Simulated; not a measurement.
**Molecular dynamics of Cs₇S₂₄, charge -1**

The input (input.yaml):

```yaml
crystal:
  lattice:
    - [9.34, 0.0, 0.0]
    - [0.124969, 9.179149, 0.0]
    - [1.044994, 1.016833, 11.437436]
  atoms:
    - { symbol: Cs, position: [0.025, 0.3237, 0.9041] }
    - { symbol: Cs, position: [0.475, 0.6763, 0.0959] }
    - { symbol: Cs, position: [0.0509, 0.6897, 0.6151] }
    - { symbol: Cs, position: [0.4491, 0.3103, 0.3849] }
    - { symbol: S, position: [0.2876, 0.387, 0.67] }
    - { symbol: S, position: [0.2124, 0.613, 0.33] }
    - { symbol: S, position: [0.40425, 0.9854, 0.786] }
    - { symbol: S, position: [0.09575, 0.0146, 0.214] }
    - { symbol: S, position: [0.31775, 0.027, 0.631] }
    - { symbol: S, position: [0.18225, 0.973, 0.369] }
    - { symbol: S, position: [0.2511, 0.8621, 0.898] }
    - { symbol: S, position: [0.2489, 0.1379, 0.102] }
    - { symbol: S, position: [0.2656, 0.6568, 0.854] }
    - { symbol: S, position: [0.2344, 0.3432, 0.146] }
    - { symbol: S, position: [0.1759, 0.2086, 0.6399] }
    - { symbol: S, position: [0.3241, 0.7914, 0.3601] }
    - { symbol: Cs, position: [0.525, 0.3237, 0.9041] }
    - { symbol: Cs, position: [0.975, 0.6763, 0.0959] }
    - { symbol: Cs, position: [0.9491, 0.3103, 0.3849] }
    - { symbol: S, position: [0.7876, 0.387, 0.67] }
    - { symbol: S, position: [0.7124, 0.613, 0.33] }
    - { symbol: S, position: [0.90425, 0.9854, 0.786] }
    - { symbol: S, position: [0.59575, 0.0146, 0.214] }
    - { symbol: S, position: [0.81775, 0.027, 0.631] }
    - { symbol: S, position: [0.68225, 0.973, 0.369] }
    - { symbol: S, position: [0.7511, 0.8621, 0.898] }
    - { symbol: S, position: [0.7489, 0.1379, 0.102] }
    - { symbol: S, position: [0.7656, 0.6568, 0.854] }
    - { symbol: S, position: [0.7344, 0.3432, 0.146] }
    - { symbol: S, position: [0.6759, 0.2086, 0.6399] }
    - { symbol: S, position: [0.8241, 0.7914, 0.3601] }
total_charge: -1
basis:
  ecutwfc: 250.0
kpoints:
  mp_grid: { grid: [1, 1, 1] }
hamiltonian:
  xc: pbesol
scf:
  occupations: { method: fermi_dirac, width: 0.05 }
  lower_state_search: "off"
  max_iter: 88
md:
  timestep: 3.0
  n_steps: 200
  ensemble: nvt_langevin
  temperature: 900.0
  initial_velocities: maxwell_boltzmann
  seed: 151781
  friction: 0.05
```

Command:

```bash
$ dft run input.yaml --threads 2 --pin off --max-ram 5120MiB --backend cpu --events-out ev --progress --plain --runs-dir out
```

It starts from an unrelaxed structure (largest force component 1.18 eV/Å).

Output, in part (step lines):

```
md step     0: t =     0.00 fs  T =   871.0 K  F+E_penalty+E_count = -60346.86321495 eV  E_kin = 3.490020 eV  (10 SCF iters)
md step     1: t =     3.00 fs  T =   801.0 K  F+E_penalty+E_count = -60346.78335533 eV  E_kin = 3.209677 eV  (9 SCF iters)
md step     2: t =     6.00 fs  T =   736.8 K  F+E_penalty+E_count = -60346.66238114 eV  E_kin = 2.952293 eV  (9 SCF iters)
md step     3: t =     9.00 fs  T =   829.1 K  F+E_penalty+E_count = -60346.52473619 eV  E_kin = 3.322182 eV  (9 SCF iters)
md step     4: t =    12.00 fs  T =   747.4 K  F+E_penalty+E_count = -60346.38276362 eV  E_kin = 2.994752 eV  (9 SCF iters)
md step     5: t =    15.00 fs  T =   888.7 K  F+E_penalty+E_count = -60346.24829384 eV  E_kin = 3.561080 eV  (7 SCF iters)
md step     6: t =    18.00 fs  T =   995.5 K  F+E_penalty+E_count = -60346.12534429 eV  E_kin = 3.988966 eV  (7 SCF iters)
md step     7: t =    21.00 fs  T =  1096.4 K  F+E_penalty+E_count = -60346.06328940 eV  E_kin = 4.393374 eV  (7 SCF iters)
[... lines left out ...]
```

The steps, from the saved trajectory:

| time (fs) | T (K) | potential energy less start (eV) |
| --- | --- | --- |
| 0.0 | 871 | 0.000 |
| 18.0 | 995 | 0.738 |
| 36.0 | 1044 | 0.667 |
| 54.0 | 1104 | 1.318 |
| 72.0 | 997 | 1.849 |
| 90.0 | 1000 | 2.477 |
| 108.0 | 1153 | 1.974 |
| 126.0 | 986 | 2.603 |
| 144.0 | 867 | 1.944 |
| 162.0 | 828 | 1.870 |
| 180.0 | 829 | 2.210 |
| 198.0 | 901 | 1.989 |
| 216.0 | 1005 | 2.054 |
| 234.0 | 871 | 2.116 |
| 252.0 | 993 | 2.219 |
| 270.0 | 905 | 2.896 |
| 288.0 | 905 | 2.921 |
| 306.0 | 703 | 2.495 |
| 324.0 | 1078 | 2.396 |
| 342.0 | 852 | 3.024 |
| 360.0 | 919 | 2.699 |
| 378.0 | 916 | 3.660 |
| 396.0 | 992 | 2.702 |
| 414.0 | 947 | 2.364 |
| 432.0 | 805 | 2.228 |
| 450.0 | 805 | 2.179 |
| 468.0 | 836 | 2.743 |
| 486.0 | 1038 | 2.627 |
| 504.0 | 904 | 2.761 |
| 522.0 | 1086 | 2.919 |
| 540.0 | 1203 | 2.371 |
| 558.0 | 1132 | 2.526 |
| 576.0 | 801 | 2.749 |
| 594.0 | 1089 | 2.615 |

The run went to its last step. A run of 0.6 ps of so small a system gives no equilibrium averages. The plane-wave cutoff is below what these datasets need, so energies and pressures aren't converged. Limits of this set-up: coarse k mesh, charged cell in a uniform background, uncorrected.

Mean squared displacements from the first frame to the last, about the centre of mass: Cs 0.11 Å², S 0.17 Å².

Last frame:

```xyz
31
Lattice="9.3400 0.0000 0.0000 0.1250 9.1791 0.0000 1.0450 1.0168 11.4374" Properties=species:S:1:pos:R:3
Cs 0.802 4.000 10.538
Cs 4.627 6.209 1.065
Cs 0.886 6.944 7.287
Cs 4.537 3.098 4.807
S 3.511 4.365 7.597
S 2.976 5.808 3.928
S 4.583 10.026 9.485
S 0.858 0.018 2.357
S 3.775 1.000 7.350
S 2.142 9.019 4.088
S 3.138 8.801 10.680
S 1.787 1.040 1.036
S 3.343 6.777 10.318
S 1.887 2.954 2.107
S 2.576 2.524 7.480
S 3.732 7.638 4.165
Cs 5.506 4.035 10.276
Cs 9.422 6.229 1.344
Cs 9.538 3.247 4.857
S 8.106 4.242 7.878
S 6.776 5.590 3.824
S 9.601 9.697 9.194
S 5.878 0.135 2.397
S 8.276 0.859 7.373
S 7.200 8.938 4.427
S 8.322 9.064 10.556
S 7.145 1.226 1.037
S 8.093 7.038 10.403
S 6.912 3.161 1.525
S 6.820 2.349 7.542
S 7.999 7.122 4.063
```

Run time: 6.4 min on 2 threads of Arm Neoverse V2, with other jobs on the host, peak memory 0.53 GiB.
